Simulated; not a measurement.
# Si: a line through a two-coordinate scan, part 2 of 2

How does the energy of Si (P6_3/mmc, No. 194; 4 atoms in the cell) vary with c/a of the conventional cell at fixed volume, at shift of Si1 along [0 0 1] = 0.12 Å?

DFT PBE, scalar-relativistic, plane waves, PAW. Earlier steps stand in the parts before.

**10. Grid point (0.12 Å, 1.696)**

input.yaml

```yaml
crystal:
  lattice:
    - [3.8182503661, 0.0, 0.0]
    - [-1.9091251831, 3.3067018151, 0.0]
    - [0.0, 0.0, 6.4746071459]
  atoms:
    - { symbol: Si, position: [0.3333333333, 0.6666666667, 0.0817861204] }
    - { symbol: Si, position: [0.6666666667, 0.3333333333, 0.5817861204] }
    - { symbol: Si, position: [0.3333333333, 0.6666666667, 0.4182138796] }
    - { symbol: Si, position: [0.6666666667, 0.3333333333, 0.9182138796] }
basis:
  ecutwfc: 420
kpoints:
  mp_grid: { grid: [12, 12, 6] }
hamiltonian:
  xc: pbe
  pseudopotentials: { kind: paw, paw: { folder: soft_1 } }
scf:
  occupations: { method: gaussian, width: 0.05 }
output:
  forces: true
  stress: true
  eigenvalues: true
```

On the command line:

```sh
dft run input.yaml --threads 2 --pin off --max-ram 4096MiB --backend cpu --events-out ev --progress --plain --runs-dir out
```

Output, cut to the lines that bear on the results:

```text
[...]
SCF converged after 6 iterations
Free energy (F): -2542.432221 eV
[...]
E sigma→0 (E₀):  -2542.431642 eV
Entropy (-TS):   -0.001157 eV (-0.289 meV/atom)
Fermi energy:    6.544554 eV
[...]
--- Forces (eV/Å), atoms counted from 1 ---
  atom   1  Si    -0.00000000    -0.00000000    -3.58927643
  atom   2  Si    -0.00000000     0.00000000    -3.58927643
  atom   3  Si     0.00000000    -0.00000000     3.58927643
  atom   4  Si    -0.00000000     0.00000000     3.58927643
[...]
--- Stress (GPa, compression-positive) ---
       -3.112457       0.000000       0.000000
        0.000000      -3.112457       0.000000
        0.000000       0.000000       8.923582
  P = ⅓ Tr σ = 0.8996 GPa (8.996 kbar)
--- Band table (eV; the first three rows and the last of 76) ---
  k-point 0: bands = ["-5.8676", "-3.2434", "-1.9344", "4.6418", "5.1163", "5.1163", "6.9877", "6.9877", "7.8810", "8.0253", "8.0253", "8.5212"]
[...]
```

Wall time 4.1 s (2 threads of Arm Neoverse N1, shared host); peak memory 0.34 GiB.

That is 193 meV/atom from the zero.

**11. Variant: ecutrho_ratio 8, mp_grid.shift [0.5, 0.5, 0.5], ecutwfc left out**

input.yaml, as its differences from that of step 10:

```diff
@@ -11,5 +11,5 @@
 basis:
-  ecutwfc: 420
+  ecutrho_ratio: 8
 kpoints:
-  mp_grid: { grid: [12, 12, 6] }
+  mp_grid: { grid: [12, 12, 6], shift: [0.5, 0.5, 0.5] }
 hamiltonian:
@@ -21,3 +21,3 @@
   forces: true
+  eigenvalues: true
   stress: true
-  eigenvalues: true
```

On the command line:

```sh
dft run input.yaml --threads 2 --pin off --max-ram 4096MiB --backend cpu --events-out ev --progress --plain --runs-dir out
```

Output, cut to the lines that bear on the results:

```text
Warning: crystal.symmetry: narrowed to the stabiliser of the k-point mesh — unitary ops 24 → 8; excluded 16 operations that carry a point of the 12×12×6 mesh (shift [0.5, 0.5, 0.5]) off the mesh (the run samples exactly the mesh kpoints.mp_grid names, as under crystal.symmetry.detect: [...]
Warning: RAYON_NUM_THREADS=2 ignored (pool sized by the plan → 2); use --threads N
[...]
Pseudopotentials: kind: paw
Pseudopotential: Si, paw, valence charge 4, recommended cutoff 420 eV (normal), <dir>
Functional definition: PBE
[...]
Crystal: 4 atoms, lattice volume = 81.747 Å³
Basis set: ecut = 420 eV, 1629 PW (Γ), exchange–correlation on 80×80×128 points (8 copies of the dense FFT grid, shifted against one another)
Bands: 12, of which v1, the nominal top of the filled ones, is band 8 counted from 1 (7 counted from 0)
Symmetry: 8 space group operations
k-points: 126 of 864
[...]
SCF iter   1: F=—  HF=-2542.776352 eV  |F-HF|=—  |Δ(HF+E_count)|=         —  Δρ=4.48e-2  dr2=1.50e0  ethr=3.10e-3  ⟨swp⟩=7.3  Hψ=12254  notcnv=0
[...]
SCF iter   7: F=-2542.430919 eV  HF=-2542.430919 eV  |F-HF|=2.87e-8  |Δ(HF+E_count)|=   1.83e-6  Δρ=4.55e-6  dr2=1.75e-8  ethr=6.25e-10  ⟨swp⟩=7.8  Hψ=9326  notcnv=0
[...]
SCF converged after 7 iterations
Free energy (F): -2542.430919 eV
[...]
E sigma→0 (E₀):  -2542.430462 eV
Entropy (-TS):   -0.000914 eV (-0.229 meV/atom)
Fermi energy:    6.594644 eV
[...]
--- Forces (eV/Å), atoms counted from 1 ---
  atom   1  Si    -0.00598702     0.00345661    -3.58526769
  atom   2  Si     0.00598702    -0.00345661    -3.58526769
  atom   3  Si    -0.00598702     0.00345661     3.58526769
  atom   4  Si     0.00598702    -0.00345661     3.58526769
[...]
--- Stress (GPa, compression-positive) ---
       -3.157544       0.053360       0.000000
        0.053360      -3.095929       0.000000
        0.000000       0.000000       8.906908
  P = ⅓ Tr σ = 0.8845 GPa (8.845 kbar)
--- Band table (eV; the first three rows and the last of 126) ---
  k-point 0: bands = ["-5.7866", "-3.3492", "-1.6989", "4.3960", "4.6275", "4.9926", "6.3927", "6.7696", "8.0009", "8.0836", "8.5062", "8.8315"]
[...]
```

It took 7.1 s on 2 threads of Arm Neoverse N1, shared host; peak memory 0.45 GiB.

```tsv
run	ending	energy change	pressure (GPa)	gap (eV)	force (eV/Å)	cycles	time
step 10	converged	0	0.9	0.00	3.59	6	4.1 s
variant	converged	+0.3 meV/atom	0.9	0.00	3.59	7	7.1 s
```

Changing the numerical grids and k-point mesh leaves the energy as it was (+0.3 meV/atom). Cost: 7 SCF cycles against 6, 7.1 s against 4.1 s.

**12. Point (0.12 Å, 1.739)**

input.yaml, as its differences from that of step 10:

```diff
@@ -2,5 +2,5 @@
   lattice:
-    - [3.8182503661, 0.0, 0.0]
-    - [-1.9091251831, 3.3067018151, 0.0]
-    - [0.0, 0.0, 6.4746071459]
+    - [3.7865833161, 0.0, 0.0]
+    - [-1.893291658, 3.2792773453, 0.0]
+    - [0.0, 0.0, 6.5833537533]
   atoms:
```

On the command line:

```sh
dft run input.yaml --threads 2 --pin off --max-ram 4096MiB --backend cpu --events-out ev --progress --plain --runs-dir out
```

Output, cut to the lines that bear on the results:

```text
Warning: RAYON_NUM_THREADS=2 ignored (pool sized by the plan → 2); use --threads N
[...]
Pseudopotentials: kind: paw
Pseudopotential: Si, paw, valence charge 4, recommended cutoff 420 eV (normal), <dir>
Functional definition: PBE
[...]
Crystal: 4 atoms, lattice volume = 81.747 Å³
Basis set: ecut = 420 eV, 1607 PW (Γ), exchange–correlation on 54×54×90 points (8 copies of the dense FFT grid, shifted against one another)
Bands: 12, of which v1, the nominal top of the filled ones, is band 8 counted from 1 (7 counted from 0)
Symmetry: 24 space group operations
Space group: P63/mmc (ITA 194), of the structure as read, at distance tolerance 4.3e-5 Å
k-points: 76 of 864
[...]
SCF iter   1: F=—  HF=-2542.849644 eV  |F-HF|=—  |Δ(HF+E_count)|=         —  Δρ=4.43e-2  dr2=1.49e0  ethr=3.10e-3  ⟨swp⟩=7.1  Hψ=7248  notcnv=0
[...]
SCF iter   7: F=-2542.505085 eV  HF=-2542.505085 eV  |F-HF|=6.73e-11  |Δ(HF+E_count)|=   9.58e-8  Δρ=7.68e-7  dr2=6.44e-10  ethr=2.95e-10  ⟨swp⟩=2.4  Hψ=3376  notcnv=0
[...]
SCF converged after 7 iterations
Free energy (F): -2542.505085 eV
[...]
E sigma→0 (E₀):  -2542.504636 eV
Entropy (-TS):   -0.000897 eV (-0.224 meV/atom)
Fermi energy:    6.528726 eV
[...]
--- Forces (eV/Å), atoms counted from 1 ---
  atom   1  Si     0.00000000    -0.00000000    -3.12221077
  atom   2  Si    -0.00000000     0.00000000    -3.12221077
  atom   3  Si     0.00000000    -0.00000000     3.12221077
  atom   4  Si    -0.00000000     0.00000000     3.12221077
[...]
--- Stress (GPa, compression-positive) ---
       -1.727076      -0.000000      -0.000000
       -0.000000      -1.727076       0.000000
       -0.000000       0.000000       3.420658
  P = ⅓ Tr σ = -0.0112 GPa (-0.112 kbar)
--- Band table (eV; the first three rows and the last of 76) ---
  k-point 0: bands = ["-5.8402", "-3.3807", "-1.8844", "4.5812", "5.2887", "5.2887", "7.0263", "7.0263", "8.1096", "8.1315", "8.1970", "8.1970"]
[...]
```

Wall time 4.7 s (2 threads of Arm Neoverse N1, shared host); peak memory 0.34 GiB.

On the map this point reads 174 meV/atom.

**13. Grid point (0.12 Å, 1.782)**

input.yaml, as its differences from that of step 12:

```diff
@@ -2,5 +2,5 @@
   lattice:
-    - [3.7865833161, 0.0, 0.0]
-    - [-1.893291658, 3.2792773453, 0.0]
-    - [0.0, 0.0, 6.5833537533]
+    - [3.7558710575, 0.0, 0.0]
+    - [-1.8779355288, 3.2526797491, 0.0]
+    - [0.0, 0.0, 6.6914598761]
   atoms:
```

On the command line:

```sh
dft run input.yaml --threads 2 --pin off --max-ram 4096MiB --backend cpu --events-out ev --progress --plain --runs-dir out
```

Output, cut to the lines that bear on the results:

```text
Warning: RAYON_NUM_THREADS=2 ignored (pool sized by the plan → 2); use --threads N
[...]
Pseudopotentials: kind: paw
Pseudopotential: Si, paw, valence charge 4, recommended cutoff 420 eV (normal), <dir>
Functional definition: PBE
[...]
Crystal: 4 atoms, lattice volume = 81.747 Å³
Basis set: ecut = 420 eV, 1607 PW (Γ), exchange–correlation on 54×54×90 points (8 copies of the dense FFT grid, shifted against one another)
Bands: 12, of which v1, the nominal top of the filled ones, is band 8 counted from 1 (7 counted from 0)
Symmetry: 24 space group operations
Space group: P63/mmc (ITA 194), of the structure as read, at distance tolerance 4.3e-5 Å
k-points: 76 of 864
[...]
SCF iter   1: F=—  HF=-2542.874212 eV  |F-HF|=—  |Δ(HF+E_count)|=         —  Δρ=4.40e-2  dr2=1.51e0  ethr=3.10e-3  ⟨swp⟩=7.2  Hψ=7235  notcnv=0
[...]
SCF iter   7: F=-2542.520658 eV  HF=-2542.520658 eV  |F-HF|=6.88e-10  |Δ(HF+E_count)|=   9.95e-8  Δρ=8.61e-7  dr2=4.87e-10  ethr=2.56e-10  ⟨swp⟩=2.2  Hψ=3325  notcnv=0
[...]
SCF converged after 7 iterations
Free energy (F): -2542.520658 eV
[...]
E sigma→0 (E₀):  -2542.520300 eV
Entropy (-TS):   -0.000715 eV (-0.179 meV/atom)
Fermi energy:    6.529588 eV
[...]
--- Forces (eV/Å), atoms counted from 1 ---
  atom   1  Si    -0.00000000    -0.00000000    -2.74619726
  atom   2  Si     0.00000000    -0.00000000    -2.74619726
  atom   3  Si    -0.00000000     0.00000000     2.74619726
  atom   4  Si     0.00000000     0.00000000     2.74619726
[...]
--- Stress (GPa, compression-positive) ---
       -0.308459       0.000000       0.000000
       -0.000000      -0.308459      -0.000000
        0.000000      -0.000000      -1.663870
  P = ⅓ Tr σ = -0.7603 GPa (-7.603 kbar)
--- Band table (eV; the first three rows and the last of 76) ---
  k-point 0: bands = ["-5.8151", "-3.5085", "-1.8386", "4.5151", "5.4611", "5.4611", "7.0756", "7.0756", "7.7074", "8.3673", "8.3673", "8.3813"]
[...]
```

Wall time 4.6 s (2 threads of Arm Neoverse N1, shared host); peak memory 0.34 GiB.

That is 171 meV/atom from the zero.

**14. Grid point (0.12 Å, 1.825)**

input.yaml, as its differences from that of step 13:

```diff
@@ -2,5 +2,5 @@
   lattice:
-    - [3.7558710575, 0.0, 0.0]
-    - [-1.8779355288, 3.2526797491, 0.0]
-    - [0.0, 0.0, 6.6914598761]
+    - [3.7261315656, 0.0, 0.0]
+    - [-1.8630657828, 3.2269245936, 0.0]
+    - [0.0, 0.0, 6.7986996546]
   atoms:
```

On the command line:

```sh
dft run input.yaml --threads 2 --pin off --max-ram 4096MiB --backend cpu --events-out ev --progress --plain --runs-dir out
```

Output, cut to the lines that bear on the results:

```text
[...]
SCF converged after 7 iterations
Free energy (F): -2542.485677 eV
[...]
E sigma→0 (E₀):  -2542.484855 eV
Entropy (-TS):   -0.001644 eV (-0.411 meV/atom)
Fermi energy:    6.529694 eV
[...]
--- Forces (eV/Å), atoms counted from 1 ---
  atom   1  Si     0.00000000    -0.00000000    -2.41367993
  atom   2  Si     0.00000000     0.00000000    -2.41367993
  atom   3  Si    -0.00000000    -0.00000000     2.41367993
  atom   4  Si     0.00000000     0.00000000     2.41367993
[...]
--- Stress (GPa, compression-positive) ---
        1.007907      -0.000000      -0.000000
       -0.000000       1.007907       0.000000
       -0.000000       0.000000      -6.056107
  P = ⅓ Tr σ = -1.3468 GPa (-13.468 kbar)
--- Band table (eV; the first three rows and the last of 76) ---
  k-point 0: bands = ["-5.7946", "-3.6325", "-1.7951", "4.4446", "5.6297", "5.6297", "7.1291", "7.1291", "7.3193", "8.5348", "8.5348", "8.6251"]
[...]
```

Wall time 4.7 s (2 threads of Arm Neoverse N1, shared host); peak memory 0.34 GiB.

Energy on the map's scale: 179 meV/atom.

**15. The run at (0.12 Å, 1.868)**

input.yaml, as its differences from that of step 14:

```diff
@@ -2,5 +2,5 @@
   lattice:
-    - [3.7261315656, 0.0, 0.0]
-    - [-1.8630657828, 3.2269245936, 0.0]
-    - [0.0, 0.0, 6.7986996546]
+    - [3.6973121707, 0.0, 0.0]
+    - [-1.8486560853, 3.2019662655, 0.0]
+    - [0.0, 0.0, 6.9051002099]
   atoms:
```

On the command line:

```sh
dft run input.yaml --threads 2 --pin off --max-ram 4096MiB --backend cpu --events-out ev --progress --plain --runs-dir out
```

Output, cut to the lines that bear on the results:

```text
Warning: RAYON_NUM_THREADS=2 ignored (pool sized by the plan → 2); use --threads N
[...]
Pseudopotentials: kind: paw
Pseudopotential: Si, paw, valence charge 4, recommended cutoff 420 eV (normal), <dir>
Functional definition: PBE
[...]
Crystal: 4 atoms, lattice volume = 81.747 Å³
Basis set: ecut = 420 eV, 1583 PW (Γ), exchange–correlation on 50×50×96 points (8 copies of the dense FFT grid, shifted against one another)
Bands: 12, of which v1, the nominal top of the filled ones, is band 8 counted from 1 (7 counted from 0)
Symmetry: 24 space group operations
Space group: P63/mmc (ITA 194), of the structure as read, at distance tolerance 4.3e-5 Å
k-points: 76 of 864
[...]
SCF iter   1: F=—  HF=-2542.804399 eV  |F-HF|=—  |Δ(HF+E_count)|=         —  Δρ=4.38e-2  dr2=1.60e0  ethr=3.10e-3  ⟨swp⟩=7.2  Hψ=7264  notcnv=0
[...]
SCF iter   6: F=-2542.409877 eV  HF=-2542.409877 eV  |F-HF|=2.87e-8  |Δ(HF+E_count)|=   1.92e-6  Δρ=7.00e-6  dr2=2.23e-8  ethr=6.25e-10  ⟨swp⟩=7.4  Hψ=5428  notcnv=0
[...]
SCF converged after 6 iterations
Free energy (F): -2542.409877 eV
[...]
E sigma→0 (E₀):  -2542.409227 eV
Entropy (-TS):   -0.001301 eV (-0.325 meV/atom)
Fermi energy:    6.490495 eV
[...]
--- Forces (eV/Å), atoms counted from 1 ---
  atom   1  Si     0.00000000    -0.00000000    -2.13088010
  atom   2  Si     0.00000000     0.00000000    -2.13088010
  atom   3  Si    -0.00000000    -0.00000000     2.13088010
  atom   4  Si    -0.00000000     0.00000000     2.13088010
[...]
--- Stress (GPa, compression-positive) ---
        2.252707      -0.000000      -0.000000
       -0.000000       2.252707       0.000000
       -0.000000       0.000000      -9.730770
  P = ⅓ Tr σ = -1.7418 GPa (-17.418 kbar)
--- Band table (eV; the first three rows and the last of 76) ---
  k-point 0: bands = ["-5.7779", "-3.7514", "-1.7542", "4.3709", "5.7959", "5.7959", "6.9469", "7.1883", "7.1883", "8.7000", "8.7000", "8.8642"]
[...]
```

Run time: 3.9 s. Hardware: 2 threads of Arm Neoverse N1, shared host; peak memory 0.34 GiB.

On the map this point reads 198 meV/atom.

**16. Results**

What follows sums up all 2 parts.

| c/a of the conventional cell at fixed volume | step | energy (meV/atom) | slope (meV/atom per unit) | pressure (GPa) | largest force on an atom (eV/Å) |
| --- | --- | --- | --- | --- | --- |
| 1.438 | 3 | 751 | −4214 | 12.2 | 8.5 |
| 1.481 | 4 | 588 | −3400 | 9.5 | 7.3 |
| 1.524 | 5 | 458 | −2677 | 7.1 | 6.3 |
| 1.567 | 6 | 357 | −2045 | 5.2 | 5.5 |
| 1.610 | 7 | 281 | −1495 | 3.5 | 4.8 |
| 1.653 | 8 | 227 | −1015 | 2.1 | 4.1 |
| 1.696 | 10 | 193 | −604 | 0.9 | 3.6 |
| 1.739 | 12 | 174 | −252 | 0.0 | 3.1 |
| 1.782 | 13 | 171 | 65 | −0.8 | 2.7 |
| 1.825 | 14 | 179 | 329 | −1.3 | 2.4 |
| 1.868 | 15 | 198 | 546 | −1.7 | 2.1 |

Energies count from the relaxed crystal. Slopes come from the forces (and the stress, where the cell changes), not from differences of energies.

```tsv
run	outcome
step 9, run with occupations.method methfessel_paxton, occupations.width 0.1, lower_state_search light (against step 8)	0.0 meV/atom
step 11, run with ecutrho_ratio 8, mp_grid.shift [0.5, 0.5, 0.5], ecutwfc left out (against step 10)	+0.3 meV/atom
```

Of the points computed the energy is lowest at 1.782, 171 meV/atom from the zero. Energies and slopes round the minimum, fitted together, put the minimum at 1.7724, with a curvature of about 7100 meV/atom per (unit)². The highest point computed, at 1.438, lies 581 meV/atom above the lowest. This is one cut through a surface in two coordinates; the map's lowest point lies off it. With the other coordinates free, the energies away from the reference would be the same or lower. The gap on the mesh closes on part of the grid.

The gaps are Kohn-Sham values of a semilocal functional, not quasiparticle or optical gaps. Such gaps usually fall short of the measured ones.
